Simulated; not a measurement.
**La4TaRh: one candidate of a structure search**

Aim: relax a trial structure of La4TaRh and see where it ends.

Computed with an electronic-structure code (DFT PBE, scalar-relativistic, plane waves, PAW, unless a step's input says otherwise).

### Step 1. Starting point

It takes space group Cmmm (No. 65, orthorhombic). Conventional cell: a = 6.261 Å, b = 10.047 Å, c = 4.816 Å, α = 90.00°, β = 90.00°, γ = 90.00°. La (site symmetry m2m) is surrounded by 2 Rh at 2.88 Å and 7 La at 3.02 to 3.63 Å and 3 Ta at 3.44 to 3.51 Å. Around La (site symmetry 2/m) lie 2 Rh at 2.96 Å and 6 La at 3.02 to 3.13 Å. Around Ta (site symmetry mmm) lie 14 La at 3.44 to 3.82 Å and 4 Rh at 3.95 Å. Rh (site symmetry mmm) is surrounded by 8 La at 2.88 to 2.96 Å.

Structure file:

```cif
data_structure
_symmetry_space_group_name_H-M 'P 1'
_symmetry_Int_Tables_number 1
_cell_length_a 5.9189
_cell_length_b 5.9189
_cell_length_c 4.8159
_cell_angle_alpha 90.000
_cell_angle_beta 90.000
_cell_angle_gamma 116.139
_cell_volume 151.46
loop_
_atom_site_label
_atom_site_type_symbol
_atom_site_fract_x
_atom_site_fract_y
_atom_site_fract_z
_atom_site_occupancy
La1 La 0.34193 0.65807 0.00000 1
La2 La 0.65807 0.34193 0.00000 1
La3 La 0.50000 0.00000 0.50000 1
La4 La 0.00000 0.50000 0.50000 1
Ta1 Ta 0.00000 0.00000 0.00000 1
Rh1 Rh 0.50000 0.50000 0.50000 1
```

Recipe of the guess: species swapped into a database cell of SmSiNi4 (Cmmm, No. 65), with Ta on the Sm sites, Rh on the Si sites and La on the Ni sites. The dimensions are guesses.

### Step 2. The guess as it stands, on a coarse mesh

The input, input.yaml:

```yaml
crystal:
  lattice:
    - [3.13044293, -5.02329224, 0.0]
    - [3.13044293, 5.02329224, 0.0]
    - [0.0, 0.0, 4.81594714]
  atoms:
    - { symbol: La, position: [0.3419282, 0.6580718, 0.0] }
    - { symbol: La, position: [0.6580718, 0.3419282, 0.0] }
    - { symbol: La, position: [0.5, 0.0, 0.5] }
    - { symbol: La, position: [0.0, 0.5, 0.5] }
    - { symbol: Ta, position: [0.0, 0.0, 0.0] }
    - { symbol: Rh, position: [0.5, 0.5, 0.5] }
basis:
  ecutwfc: 420
kpoints:
  mp_grid: { grid: [4, 4, 4] }
hamiltonian:
  xc: pbe
scf:
  occupations: { method: gaussian, width: 0.1 }
  lower_state_search: "off"
output:
  forces: true
  stress: true
  eigenvalues: true
```

Run with:

```console
$ dft run input.yaml --threads 1 --pin off --max-ram 2560MiB --backend cpu --events-out ev --progress --plain --runs-dir out
```

Standard output (excerpt; [...] marks lines left out):

```text
Warning: RAYON_NUM_THREADS=1 ignored (pool sized by the plan → 1); use --threads N
[...]
Pseudopotentials: kind: paw
Pseudopotential: La, paw, valence charge 11, recommended cutoff 420 eV (normal), La.paw
Pseudopotential: Ta, paw, valence charge 13, recommended cutoff 420 eV (normal), Ta.paw
Pseudopotential: Rh, paw, valence charge 17, recommended cutoff 420 eV (normal), Rh.paw
Functional definition: PBE
[...]
Crystal: 6 atoms, lattice volume = 151.463 Å³
Basis set: ecut = 420 eV, 2943 PW (Γ), exchange–correlation on 80×80×72 points (8 copies of the dense FFT grid, shifted against one another)
Bands: 45, of which v1, the nominal top of the filled ones, is band 37 counted from 1 (36 counted from 0)
[...]
SCF converged after 8 iterations
Free energy (F): -41330.856719 eV
[...]
E sigma→0 (E₀):  -41330.828626 eV
Entropy (-TS):   -0.056186 eV (-9.364 meV/atom)
Fermi energy:    15.146365 eV
[...]
--- Forces (eV/Å), atoms counted from 1 ---
  atom   1  La    -0.00000000    -0.78692253     0.00000000
  atom   2  La     0.00000000     0.78692253     0.00000000
  atom   3  La     0.00000000     0.00000000     0.00000000
  atom   4  La    -0.00000000    -0.00000000     0.00000000
  atom   5  Ta     0.00000000     0.00000000     0.00000000
  atom   6  Rh     0.00000000    -0.00000000     0.00000000
[...]
--- Stress (GPa, compression-positive) ---
       11.282836      -0.000000      -0.000000
       -0.000000       0.421496       0.000000
       -0.000000       0.000000      15.407118
  P = ⅓ Tr σ = 9.0372 GPa (90.372 kbar)
--- Band table (eV; the first three rows and the last of 21) ---
[...]
```

Wall time 5.6 s (1 thread of Intel Xeon 6975P-C (Granite Rapids), shared host); peak memory 0.59 GiB.

Read-out: pressure 9.0 GPa, largest force 0.79 eV/Å, gap on this mesh none (metal). A guess like this is first relaxed loosely on the coarse mesh.

(Part 1 of 3 ends here.)
